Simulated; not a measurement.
# DyRuC: what a guessed cell relaxes into

Where does this trial cell of DyRuC go when cell and atoms are let free?

Method: DFT PBE, scalar-relativistic, plane waves, PAW; 4f electrons in the core of a trivalent norm-conserving potential.

**1. The starting structure**

Symmetry: P-6m2, No. 187, hexagonal system. The conventional cell has a = 4.035 Å, b = 4.035 Å, c = 3.923 Å, α = 90.00°, β = 90.00°, γ = 120.00°. Dy (site symmetry -6m2) is surrounded by 6 C at 3.05 Å and 6 Ru at 3.05 Å. Around Ru (site symmetry -6m2) lie 3 C at 2.33 Å. C (site symmetry -6m2) is surrounded by 3 Ru at 2.33 Å and 6 Dy at 3.05 Å.

Structure file:

```
CELL_PARAMETERS angstrom
4.03470 0.00000 0.00000
-2.01735 3.49415 0.00000
0.00000 0.00000 3.92328
ATOMIC_POSITIONS crystal
Dy 0.33333 0.66667 0.00000
Ru 0.00000 0.00000 0.50000
C 0.66667 0.33333 0.50000
```

The cell is invented: species swapped into a database cell of LaCuSn (P-6m2, No. 187), with Dy on the La sites, C on the Cu sites and Ru on the Sn sites. The dimensions are guesses.

**2. The guess as it stands, on a coarse mesh**

Input file input.yaml:

```yaml
crystal:
  lattice:
    - [4.03469523, 0.0, 0.0]
    - [-2.01734761, 3.49414856, 0.0]
    - [0.0, 0.0, 3.92327899]
  atoms:
    - { symbol: Dy, position: [0.33333333, 0.66666667, 0.0] }
    - { symbol: Ru, position: [0.0, 0.0, 0.5] }
    - { symbol: C, position: [0.66666667, 0.33333333, 0.5] }
basis:
  ecutwfc: 630
kpoints:
  mp_grid: { grid: [6, 6, 4] }
hamiltonian:
  xc: pbe
  pseudopotentials:
    kind: paw
    paw: { Dy: "pseudopotentials/pbe/nc/lanthanide_3plus/Dy.nc.paw" }
scf:
  occupations: { method: gaussian, width: 0.1 }
  lower_state_search: "off"
output:
  forces: true
  stress: true
  eigenvalues: true
```

Launch:

```sh
$ dft run input.yaml --threads 1 --pin off --max-ram 2560MiB --backend cpu --events-out ev --progress --plain --runs-dir out
```

What it wrote, cut to the lines that bear on the results:

```text
[...]
SCF converged after 9 iterations
Free energy (F): -7309.497723 eV
[...]
E sigma→0 (E₀):  -7309.488864 eV
Entropy (-TS):   -0.017718 eV (-5.906 meV/atom)
Fermi energy:    12.454118 eV
[...]
--- Forces (eV/Å), atoms counted from 1 ---
  atom   1  Dy     0.00000000    -0.00000000     0.00000000
  atom   2  Ru     0.00000000    -0.00000000     0.00000000
  atom   3  C      0.00000000    -0.00000000     0.00000000
[...]
--- Stress (GPa, compression-positive) ---
      -28.924126       0.000000       0.000000
        0.000000     -28.924126       0.000000
        0.000000       0.000000      -7.114775
  P = ⅓ Tr σ = -21.6543 GPa (-216.543 kbar)
--- Band table (eV; the first three rows and the last of 21) ---
  k-point 0: bands = ["-59.6526", "-35.1043", "-29.7324", "-29.7324", "-29.5305", "-10.7998", "-10.7998", "-10.7837", "1.8706", "8.6578", "8.6578", "9.2160", "11.1874", "11.1874", "11.7401", "12.7417", "13.7391", "13.7391", "15.4270", "16.7073"]
[...]
```

Wall time 5.2 s (1 thread of Intel Xeon at 2.70GHz, shared host); peak memory 0.38 GiB.

From the probe: pressure -21.7 GPa, largest force 0.00 eV/Å, gap on this mesh none (metal). A guess like this is first relaxed loosely on the coarse mesh.

**3. Coarse relaxation**

Edit input.yaml of step 2 so:

```diff
@@ -25 +25,6 @@
   eigenvalues: true
+relax:
+  adjacent_minimum: "off"
+  f_tol: 0.04
+  max_steps: 70
+  cell: { stress_tol: 0.4 }
```

Launch:

```sh
$ dft run input.yaml --threads 1 --pin off --max-ram 2560MiB --backend cpu --events-out ev --progress --plain --runs-dir out
```

What it wrote:

```text
Warning: RAYON_NUM_THREADS=1 ignored (pool sized by the plan → 1); use --threads N
Dy: read from a norm-conserving record beside PAW files; such a site has no one-centre terms, and under a hybrid no exact exchange with its core (scaled_semilocal), whatever hamiltonian.pseudopotentials.frozen_core_exchange says
Engine: dft, x86_64-unknown-linux-gnu
Pseudopotentials: kind: paw
Pseudopotential: Dy, nc, valence charge 11, recommended cutoff 625.861884 eV (normal), <dir>
Pseudopotential: Ru, paw, valence charge 16, recommended cutoff 420 eV (normal), Ru.paw
Pseudopotential: C, paw, valence charge 4, recommended cutoff 420 eV (normal), C.paw
Functional definition: PBE
  parameter kappa = 0.804
  parameter beta = 0.06672455060314922
  exchange = pbe_x(kappa = kappa, mu = beta*pi^2/3)
  correlation = pbe_c(beta = beta)
Crystal: 3 atoms, lattice volume = 55.310 Å³
Basis set: ecut = 630 eV, 1991 PW (Γ), exchange–correlation on 72×72×72 points (8 copies of the dense FFT grid, shifted against one another)
Bands: 20, of which v1, the nominal top of the filled ones, is band 16 counted from 1 (15 counted from 0)
Symmetry: 12 space group operations
Space group: P-6m2 (ITA 187), of the structure as read, at distance tolerance 3.8e-5 Å
k-points: 21 of 144 (time reversal used)
Non-local potential: Dy, projectors of the file, l = 0: 2, l = 1: 2, l = 2: 2, l = 3: 1
Non-local potential: Ru, projectors of the file, l = 0: 3, l = 1: 2, l = 2: 2, l = 3: 1
Non-local potential: C, projectors of the file, l = 0: 2, l = 1: 2, l = 2: 1
PAW form: soft (Blöchl's): semilocal exchange-correlation on the pseudo side does not see the compensation charge
PAW one-centre angular grid: Ru, 590 points (default); XC on 64 Gauss nodes
PAW one-centre angular grid: C, 110 points (default); XC on 64 Gauss nodes
Initial density: superposition of atomic densities (chi_scale 0.1, normalization cell, long waves kept (reshape's long-wave potential 0.00 eV rms))
Initial wavefunctions: pseudopotential atomic-orbital guess
Functional: x = pbe(κ = 0.804, μ = 0.2195149727645171), c = pbe(β = 0.06672455060314922)
SCF iter   1: F=—  HF=-7312.632012 eV  |F-HF|=—  |Δ(HF+E_count)|=         —  Δρ=1.66e-1  dr2=2.67e1  ethr=3.10e-3  ⟨swp⟩=5.9  Hψ=1878  notcnv=0
preconditioner: auto → Kerker (q_TF=auto, 2.477 Å⁻¹)  [metal: Δε(μ)=0.034 eV  Ē_g=5.283 eV  σ=0.100 eV  W_gap=0.19  n_scr=20 (ndim 8)  ℏωp=19.3 eV  f_vac=0.000  D(μ)=6.28/eV (n_scr^D=82)]
SCF iter   2: F=—  HF=-7309.834304 eV  |F-HF|=—  |Δ(HF+E_count)|=    2.80e0  Δρ=5.84e-2  dr2=3.12e0  ethr=3.10e-3  ⟨swp⟩=3.4  Hψ=1094  notcnv=0  defer=1
preconditioner: auto → Resta (q_TF=auto, 2.477 Å⁻¹)  ε∞=13.9  [insulator: Δε(μ)=0.123 eV  Ē_g=5.388 eV  σ=0.100 eV  W_gap=0.58  n_scr=20 (ndim 8)  ℏωp=19.3 eV  f_vac=0.000  D(μ)=3.75/eV (n_scr^D=40)  ε∞_Penn≈13.9]
SCF iter   3: F=—  HF=-7309.498053 eV  |F-HF|=—  |Δ(HF+E_count)|=   3.36e-1  Δρ=1.22e-2  dr2=4.12e-2  ethr=3.10e-3  ⟨swp⟩=3.2  Hψ=858  notcnv=0  defer=1
SCF iter   4: F=—  HF=-7309.496738 eV  |F-HF|=—  |Δ(HF+E_count)|=   1.32e-3  Δρ=3.64e-3  dr2=6.09e-3  ethr=1.33e-4  ⟨swp⟩=2.7  Hψ=813  notcnv=0  defer=5
SCF iter   5: F=—  HF=-7309.497744 eV  |F-HF|=—  |Δ(HF+E_count)|=   1.01e-3  Δρ=1.57e-3  dr2=9.24e-4  ethr=1.96e-5  ⟨swp⟩=2.2  Hψ=659  notcnv=0  defer=5
SCF iter   6: F=—  HF=-7309.497723 eV  |F-HF|=—  |Δ(HF+E_count)|=   2.16e-5  Δρ=4.29e-4  dr2=1.23e-4  ethr=2.98e-6  ⟨swp⟩=2.9  Hψ=787  notcnv=0  defer=5
SCF iter   7: F=—  HF=-7309.497716 eV  |F-HF|=—  |Δ(HF+E_count)|=   6.21e-6  Δρ=7.81e-5  dr2=3.67e-6  ethr=3.98e-7  ⟨swp⟩=2.6  Hψ=639  notcnv=0  defer=5
SCF iter   8: F=—  HF=-7309.497723 eV  |F-HF|=—  |Δ(HF+E_count)|=   6.67e-6  Δρ=1.80e-5  dr2=2.54e-7  ethr=1.18e-8  ⟨swp⟩=3.1  Hψ=783  notcnv=0  defer=5
SCF iter   9: F=-7309.497723 eV  HF=-7309.497723 eV  |F-HF|=1.73e-8  |Δ(HF+E_count)|=   5.97e-8  Δρ=9.24e-6  dr2=2.67e-8  ethr=3.23e-10  ⟨swp⟩=9.7  Hψ=2425  notcnv=0
SCF 1 converged in 9 iterations: F = -7309.497723 eV  dr2 = 2.67e-8
relax step   1: F+E_penalty+E_count = -7309.49772306 eV  Δ(F+E_penalty+E_count) = +0.000e0 eV  max|allowed force component| = 7.401e-17 eV/Å  Δτ_max = 0.0000 Å  P = -21.654 GPa  Ω = 55.310 Å³  (9 SCF iters, dr2 threshold 1.00e-7 eV, accepted)
Crystal: 3 atoms, lattice volume = 49.450 Å³
Basis set: ecut = 630 eV, 1773 PW (Γ), exchange–correlation on 72×72×72 points (8 copies of the dense FFT grid, shifted against one another)
Initial density: handed on by an earlier stage of this run
Initial wavefunctions: those handed on with the density
iter 1 solved again at ethr=2.25e-3 eV; its pass at ethr=3.10e-3 eV (dr2=6.97e-1 eV) is discarded
SCF iter   1: F=—  HF=-7310.397917 eV  |F-HF|=—  |Δ(HF+E_count)|=         —  Δρ=2.88e-2  dr2=6.92e-1  ethr=2.25e-3  ⟨swp⟩=1.2  Hψ=2856  notcnv=0
preconditioner: auto → Kerker (q_TF=auto, 2.524 Å⁻¹)  [metal: Δε(μ)=0.072 eV  Ē_g=11.690 eV  σ=0.100 eV  W_gap=0.37  n_scr=20 (ndim 8)  ℏωp=24.2 eV  f_vac=0.000  D(μ)=3.64/eV (n_scr^D=28)]
SCF iter   2: F=—  HF=-7310.321884 eV  |F-HF|=—  |Δ(HF+E_count)|=   7.60e-2  Δρ=1.21e-2  dr2=1.30e-1  ethr=2.23e-3  ⟨swp⟩=2.1  Hψ=518  notcnv=0
SCF iter   3: F=—  HF=-7310.314155 eV  |F-HF|=—  |Δ(HF+E_count)|=   7.73e-3  Δρ=3.19e-3  dr2=4.30e-3  ethr=4.20e-4  ⟨swp⟩=2.4  Hψ=683  notcnv=0
SCF iter   4: F=—  HF=-7310.313878 eV  |F-HF|=—  |Δ(HF+E_count)|=   2.77e-4  Δρ=1.08e-3  dr2=9.60e-4  ethr=1.39e-5  ⟨swp⟩=3.1  Hψ=818  notcnv=0
SCF iter   5: F=—  HF=-7310.313817 eV  |F-HF|=—  |Δ(HF+E_count)|=   6.16e-5  Δρ=5.48e-4  dr2=2.39e-4  ethr=3.10e-6  ⟨swp⟩=1.8  Hψ=506  notcnv=0
SCF iter   6: F=—  HF=-7310.313801 eV  |F-HF|=—  |Δ(HF+E_count)|=   1.55e-5  Δρ=5.51e-5  dr2=2.10e-6  ethr=7.71e-7  ⟨swp⟩=2.2  Hψ=603  notcnv=0
SCF iter   7: F=—  HF=-7310.313801 eV  |F-HF|=—  |Δ(HF+E_count)|=   1.93e-7  Δρ=2.53e-5  dr2=4.20e-7  ethr=9.68e-10  ⟨swp⟩=10.4  Hψ=2414  notcnv=0
SCF iter   8: F=-7310.313801 eV  HF=-7310.313801 eV  |F-HF|=1.47e-8  |Δ(HF+E_count)|=   4.78e-8  Δρ=5.30e-6  dr2=2.27e-8  ethr=9.68e-10  ⟨swp⟩=5.6  Hψ=1623  notcnv=0
SCF 2 converged in 8 iterations: F = -7310.313801 eV  dr2 = 2.27e-8
relax step   2: F+E_penalty+E_count = -7310.31380082 eV  Δ(F+E_penalty+E_count) = -8.161e-1 eV  max|allowed force component| = 1.604e-16 eV/Å  Δτ_max = 0.0000 Å  P = -11.974 GPa  Ω = 49.450 Å³  energy of the carried Pulay correction = +2.541e-3 eV  (8 SCF iters, dr2 threshold 3.00e-7 eV, accepted)
Crystal: 3 atoms, lattice volume = 45.619 Å³
Basis set: ecut = 630 eV, 1631 PW (Γ), exchange–correlation on 72×72×72 points (8 copies of the dense FFT grid, shifted against one another)
iter 1 solved again at ethr=1.76e-3 eV; its pass at ethr=3.10e-3 eV (dr2=5.45e-1 eV) is discarded
SCF iter   1: F=—  HF=-7310.804074 eV  |F-HF|=—  |Δ(HF+E_count)|=         —  Δρ=2.77e-2  dr2=5.41e-1  ethr=1.76e-3  ⟨swp⟩=1.3  Hψ=3120  notcnv=0
preconditioner: auto → Kerker (q_TF=auto, 2.558 Å⁻¹)  [metal: Δε(μ)=0.078 eV  Ē_g=12.048 eV  σ=0.100 eV  W_gap=0.40  n_scr=20 (ndim 8)  ℏωp=25.2 eV  f_vac=0.000  D(μ)=2.44/eV (n_scr^D=20)]
SCF iter   2: F=—  HF=-7310.731969 eV  |F-HF|=—  |Δ(HF+E_count)|=   7.21e-2  Δρ=1.19e-2  dr2=1.03e-1  ethr=1.75e-3  ⟨swp⟩=2.4  Hψ=558  notcnv=0
SCF iter   3: F=—  HF=-7310.715147 eV  |F-HF|=—  |Δ(HF+E_count)|=   1.68e-2  Δρ=2.63e-3  dr2=2.37e-3  ethr=3.31e-4  ⟨swp⟩=2.8  Hψ=714  notcnv=0
SCF iter   4: F=—  HF=-7310.714930 eV  |F-HF|=—  |Δ(HF+E_count)|=   2.17e-4  Δρ=1.28e-3  dr2=1.22e-3  ethr=7.66e-6  ⟨swp⟩=3.0  Hψ=884  notcnv=0
SCF iter   5: F=—  HF=-7310.714760 eV  |F-HF|=—  |Δ(HF+E_count)|=   1.70e-4  Δρ=2.70e-4  dr2=4.86e-5  ethr=3.93e-6  ⟨swp⟩=1.9  Hψ=501  notcnv=0
SCF iter   6: F=—  HF=-7310.714761 eV  |F-HF|=—  |Δ(HF+E_count)|=   9.43e-7  Δρ=9.32e-5  dr2=5.21e-6  ethr=1.57e-7  ⟨swp⟩=3.0  Hψ=807  notcnv=0
SCF iter   7: F=—  HF=-7310.714761 eV  |F-HF|=—  |Δ(HF+E_count)|=   1.64e-7  Δρ=2.69e-5  dr2=4.11e-7  ethr=1.68e-8  ⟨swp⟩=2.3  Hψ=624  notcnv=0
SCF iter   8: F=-7310.714761 eV  HF=-7310.714761 eV  |F-HF|=2.77e-9  |Δ(HF+E_count)|=   5.72e-8  Δρ=3.62e-6  dr2=5.00e-9  ethr=9.68e-10  ⟨swp⟩=9.4  Hψ=2164  notcnv=0
SCF 3 converged in 8 iterations: F = -7310.714761 eV  dr2 = 5.00e-9
relax step   3: F+E_penalty+E_count = -7310.71476111 eV  Δ(F+E_penalty+E_count) = -4.010e-1 eV  max|allowed force component| = 1.604e-16 eV/Å  Δτ_max = 0.0000 Å  P = +0.580 GPa  Ω = 45.619 Å³  energy of the carried Pulay correction = +4.332e-3 eV  (8 SCF iters, dr2 threshold 3.00e-7 eV, accepted)
[... from here on, the SCF cycles and remarks between the steps are left out ...]
relax step   4: F+E_penalty+E_count = -7310.82114185 eV  Δ(F+E_penalty+E_count) = -1.064e-1 eV  max|allowed force component| = 1.295e-16 eV/Å  Δτ_max = 0.0000 Å  P = +2.383 GPa  Ω = 45.682 Å³  energy of the carried Pulay correction = +4.255e-3 eV  (7 SCF iters, dr2 threshold 3.00e-7 eV, accepted)
relax step   5: F+E_penalty+E_count = -7310.83989534 eV  Δ(F+E_penalty+E_count) = -1.875e-2 eV  max|allowed force component| = 9.869e-17 eV/Å  Δτ_max = 0.0000 Å  P = -0.018 GPa  Ω = 46.530 Å³  energy of the carried Pulay correction = +3.818e-3 eV  (6 SCF iters, dr2 threshold 3.00e-7 eV, accepted)
relax step   6: F+E_penalty+E_count = -7310.85959130 eV  Δ(F+E_penalty+E_count) = -1.970e-2 eV  max|allowed force component| = 1.234e-16 eV/Å  Δτ_max = 0.0000 Å  P = -0.937 GPa  Ω = 47.180 Å³  energy of the carried Pulay correction = +3.464e-3 eV  (7 SCF iters, dr2 threshold 3.00e-7 eV, accepted)
relax step   7: F+E_penalty+E_count = -7310.86320629 eV  Δ(F+E_penalty+E_count) = -3.615e-3 eV  max|allowed force component| = 1.419e-16 eV/Å  Δτ_max = 0.0000 Å  P = -0.373 GPa  Ω = 47.301 Å³  energy of the carried Pulay correction = +3.375e-3 eV  (7 SCF iters, dr2 threshold 3.00e-7 eV, accepted)
relax step   8: F+E_penalty+E_count = -7310.86427182 eV  Δ(F+E_penalty+E_count) = -1.066e-3 eV  max|allowed force component| = 1.850e-16 eV/Å  Δτ_max = 0.0000 Å  P = -0.288 GPa  Ω = 47.191 Å³  energy of the carried Pulay correction = +3.437e-3 eV  (6 SCF iters, dr2 threshold 3.00e-7 eV, accepted)
relax step   9: F+E_penalty+E_count = -7310.87276569 eV  Δ(F+E_penalty+E_count) = -8.494e-3 eV  max|allowed force component| = 1.727e-16 eV/Å  Δτ_max = 0.0000 Å  P = -0.081 GPa  Ω = 47.191 Å³  stress off target by 4.13e-1 GPa  SCF on the basis re-selected at this cell (its energy is not comparable with the rows above)  (6 SCF iters)
relax step  10: F+E_penalty+E_count = -7310.87358063 eV  Δ(F+E_penalty+E_count) = -8.149e-4 eV  max|allowed force component| = 8.635e-17 eV/Å  Δτ_max = 0.0000 Å  P = +0.047 GPa  Ω = 47.232 Å³  energy of the carried Pulay correction = -2.720e-5 eV  (6 SCF iters, dr2 threshold 3.00e-7 eV, accepted)
iter 1 solved again at ethr=5.33e-8 eV; its pass at ethr=3.10e-3 eV (dr2=1.65e-5 eV) is discarded
SCF iter   1: F=—  HF=-7310.873609 eV  |F-HF|=—  |Δ(HF+E_count)|=         —  Δρ=7.56e-5  dr2=1.45e-7  ethr=5.33e-8  ⟨swp⟩=5.9  Hψ=3740  notcnv=0
preconditioner: auto → Kerker (q_TF=auto, 2.543 Å⁻¹)  [metal: Δε(μ)=0.037 eV  Ē_g=12.079 eV  σ=0.100 eV  W_gap=0.20  n_scr=20 (ndim 8)  ℏωp=24.8 eV  f_vac=0.000  D(μ)=2.42/eV (n_scr^D=22)]
SCF iter   2: F=—  HF=-7310.873632 eV  |F-HF|=—  |Δ(HF+E_count)|=   2.30e-5  Δρ=3.84e-5  dr2=4.42e-8  ethr=4.69e-10  ⟨swp⟩=3.1  Hψ=737  notcnv=0
SCF iter   3: F=—  HF=-7310.873636 eV  |F-HF|=—  |Δ(HF+E_count)|=   4.19e-6  Δρ=1.70e-6  dr2=1.99e-9  ethr=1.43e-10  ⟨swp⟩=2.5  Hψ=735  notcnv=0
iter 4 did not close the SCF: its close was put off for the readings that it lacked (scf_convergence_deferred on its scf_iter line)
SCF iter   4: F=-7310.873636 eV  HF=-7310.873636 eV  |F-HF|=4.55e-11  |Δ(HF+E_count)|=  2.96e-10  Δρ=7.61e-7  dr2=5.53e-10  ethr=6.40e-12  ⟨swp⟩=2.6  Hψ=728  notcnv=0
iter 5 did not close the SCF: its close was put off for the readings that it lacked (scf_convergence_deferred on its scf_iter line)
SCF iter   5: F=-7310.873636 eV  HF=-7310.873636 eV  |F-HF|=4.73e-11  |Δ(HF+E_count)|=  2.15e-10  Δρ=2.46e-7  dr2=1.62e-11  ethr=1.78e-12  ⟨swp⟩=2.3  Hψ=655  notcnv=0
SCF iter   6: F=-7310.873636 eV  HF=-7310.873636 eV  |F-HF|=1.82e-12  |Δ(HF+E_count)|=  4.18e-11  Δρ=5.47e-8  dr2=1.52e-12  ethr=1.00e-12  ⟨swp⟩=4.5  Hψ=1803  notcnv=0
SCF 11 converged in 6 iterations: F = -7310.873636 eV  dr2 = 1.52e-12
relax step  11: F+E_penalty+E_count = -7310.87363592 eV  Δ(F+E_penalty+E_count) = -5.530e-5 eV  max|allowed force component| = 9.869e-17 eV/Å  Δτ_max = 0.0000 Å  P = +0.049 GPa  Ω = 47.232 Å³  stress off target by 1.06e-1 GPa  SCF on the basis re-selected at this cell (its energy is not comparable with the rows above)  (6 SCF iters)
basis re-selected at this cell: Δ(F+E_penalty+E_count) = -5.530e-5 eV, ΔP = +0.002 GPa vs the last step (what re-selecting the basis moved, of the pressure what is left beyond the Pulay correction that the steps carried, after the strain that the cell walked since its last selection, with what the two solves' SCF thresholds leave and, on support functions, any second-order correction that the steps lacked; it is no measure of the basis error at this ecutwfc). This SCF's stress stands 1.06e-1 GPa from its target on what of the cell is left free (relax.cell.stress_tol is 4.00e-1 GPa) and its largest allowed force component is 9.87e-17 eV/Å (relax.f_tol is 4.00e-2 eV/Å): within both
SCF converged after 6 iterations
Free energy (F): -7310.873636 eV
Harris-Foulkes:  -7310.873636 eV  (|F-HF|=1.82e-12)
Internal energy: -7310.861534 eV  (E = F + TS)
E sigma→0 (E₀):  -7310.867585 eV
Entropy (-TS):   -0.012102 eV (-4.034 meV/atom)
Fermi energy:    15.663805 eV
--- Per-component energies (eV) ---
  E_band       = -221.681885
  E_kinetic    = 891.246300
  E_local      = -2412.236132  (includes V_loc(G=0)·N_el)
  E_nonlocal   = 394.261132
  E_hartree    = 816.842920
  E_xc         = -536.976856
  E_vxc        = -500.494078  (∫ρ·V_xc dr)
  E_paw        = -3559.667188  (= ΣΔE_a)
  E_vpaw       = -228.145023  (= ΣTr[D̂ρ^β])
  E_aug_tail   = 0.000074  (compensation charges beyond the density's cutoff)
  E_ewald      = -2904.331784
  E_smearing   = -0.012102  (= −TS)
  E_closure    = 0.000000  (closes the sum)
  Σ components = -7310.873636   (vs F -7310.873636, Δ=0.00e0)
--- Forces (eV/Å), atoms counted from 1 ---
  atom   1  Dy     0.00000000    -0.00000000     0.00000000
  atom   2  Ru     0.00000000    -0.00000000     0.00000000
  atom   3  C      0.00000000     0.00000000     0.00000000
  max |Σ_I F_I| component: 2.59e-16 eV/Å
--- Stress (GPa, compression-positive) ---
        0.020560      -0.000000       0.000000
       -0.000000       0.020560       0.000000
        0.000000       0.000000       0.105917
  P = ⅓ Tr σ = 0.0490 GPa (0.490 kbar)
--- Band table (eV; the first three rows and the last of 21) ---
  k-point 0: bands = ["-57.4257", "-31.8304", "-27.6457", "-27.6457", "-27.0927", "-7.7064", "-7.3568", "-7.3568", "3.1298", "9.5616", "9.5616", "11.0285", "12.9179", "13.7237", "13.7237", "16.4001", "17.4452", "17.4452", "18.3023", "20.1060"]
  k-point 1: bands = ["-57.4257", "-31.8323", "-27.6456", "-27.6456", "-27.0887", "-7.7521", "-7.3566", "-7.3566", "3.3655", "9.5122", "9.5122", "10.6194", "13.2652", "13.6193", "13.6193", "16.2036", "17.7927", "17.7927", "18.7104", "20.2547"]
  k-point 2: bands = ["-57.4257", "-31.8342", "-27.6455", "-27.6455", "-27.0847", "-7.7970", "-7.3564", "-7.3564", "3.6190", "9.4661", "9.4661", "10.1989", "13.5004", "13.5004", "13.8644", "15.5863", "18.4827", "18.4827", "19.8420", "19.8420"]
  k-point 20: bands = ["-57.4207", "-31.7725", "-27.7055", "-27.6976", "-27.0831", "-7.8317", "-7.8095", "-7.6252", "4.6195", "10.7297", "10.8089", "12.4455", "12.4854", "12.8315", "13.2098", "15.1897", "15.9469", "16.3325", "19.2210", "20.0529"]
--- Relaxed structure (9 steps of the walk, 9 accepted, 2 SCFs on fresh bases) ---
  F+E_penalty+E_count = -7310.87363592 eV   max|allowed force component| = 9.869e-17 eV/Å   (the final SCF, on the basis selected at the relaxed cell)
  cell:  # Å, volume = 47.2317 Å³
    - [3.4639688491570455, -2.478407070203301e-9, 0.0]
    - [-1.7319844224321594, 2.9998850225271507, 0.0]
    - [0.0, 0.0, 4.545220425549145]
  atoms:
    - { symbol: Dy, position: [0.33333333333333337, 0.6666666666666666, 0.0] }
    - { symbol: Ru, position: [2.469204588122759e-33, 3.527598046960846e-33, 0.49999999999999994] }
    - { symbol: C, position: [0.6666666666666665, 0.3333333333333333, 0.49999999999999994] }
```

It took 61 s on 1 thread of Intel Xeon at 2.70GHz, shared host; peak memory 0.39 GiB.

The steps of the relaxation:

```
step  E - E(step 1) (eV/cell)  largest force component (eV/Å)  pressure (GPa)  volume (Å³)
   1                   0.0000                          0.0000          -21.65        55.31
   2                  -0.8161                          0.0000          -11.97        49.45
   3                  -1.2170                          0.0000            0.58        45.62
   4                  -1.3234                          0.0000            2.38        45.68
   5                  -1.3422                          0.0000           -0.02        46.53
   6                  -1.3619                          0.0000           -0.94        47.18
   7                  -1.3655                          0.0000           -0.37        47.30
   8                  -1.3665                          0.0000           -0.29        47.19
   9                  -1.3750                          0.0000           -0.08        47.19
  10                  -1.3759                          0.0000            0.05        47.23
  11                  -1.3759                          0.0000            0.05        47.23
```

Step 1 is the start. Steps 9, 11 each repeat the geometry before them on a plane-wave basis chosen anew, so the energy can jump there without any move.

|  | before | after | change |
| --- | --- | --- | --- |
| a (Å) | 4.035 | 3.464 | -14.1 % |
| b (Å) | 4.035 | 3.464 | -14.1 % |
| c (Å) | 3.923 | 4.545 | +15.9 % |
| volume (Å³/atom) | 18.44 | 15.74 | -14.6 % |
| shortest distance (Å) | 2.329 | 2.000 | -14.1 % |
| space group (0.01 Å) | P-6m2 | P-6m2 | same |

Forces and stress were held to the start's 12 operations: a distortion of lower symmetry was not tested.

(Part 1 of 2 ends here.)
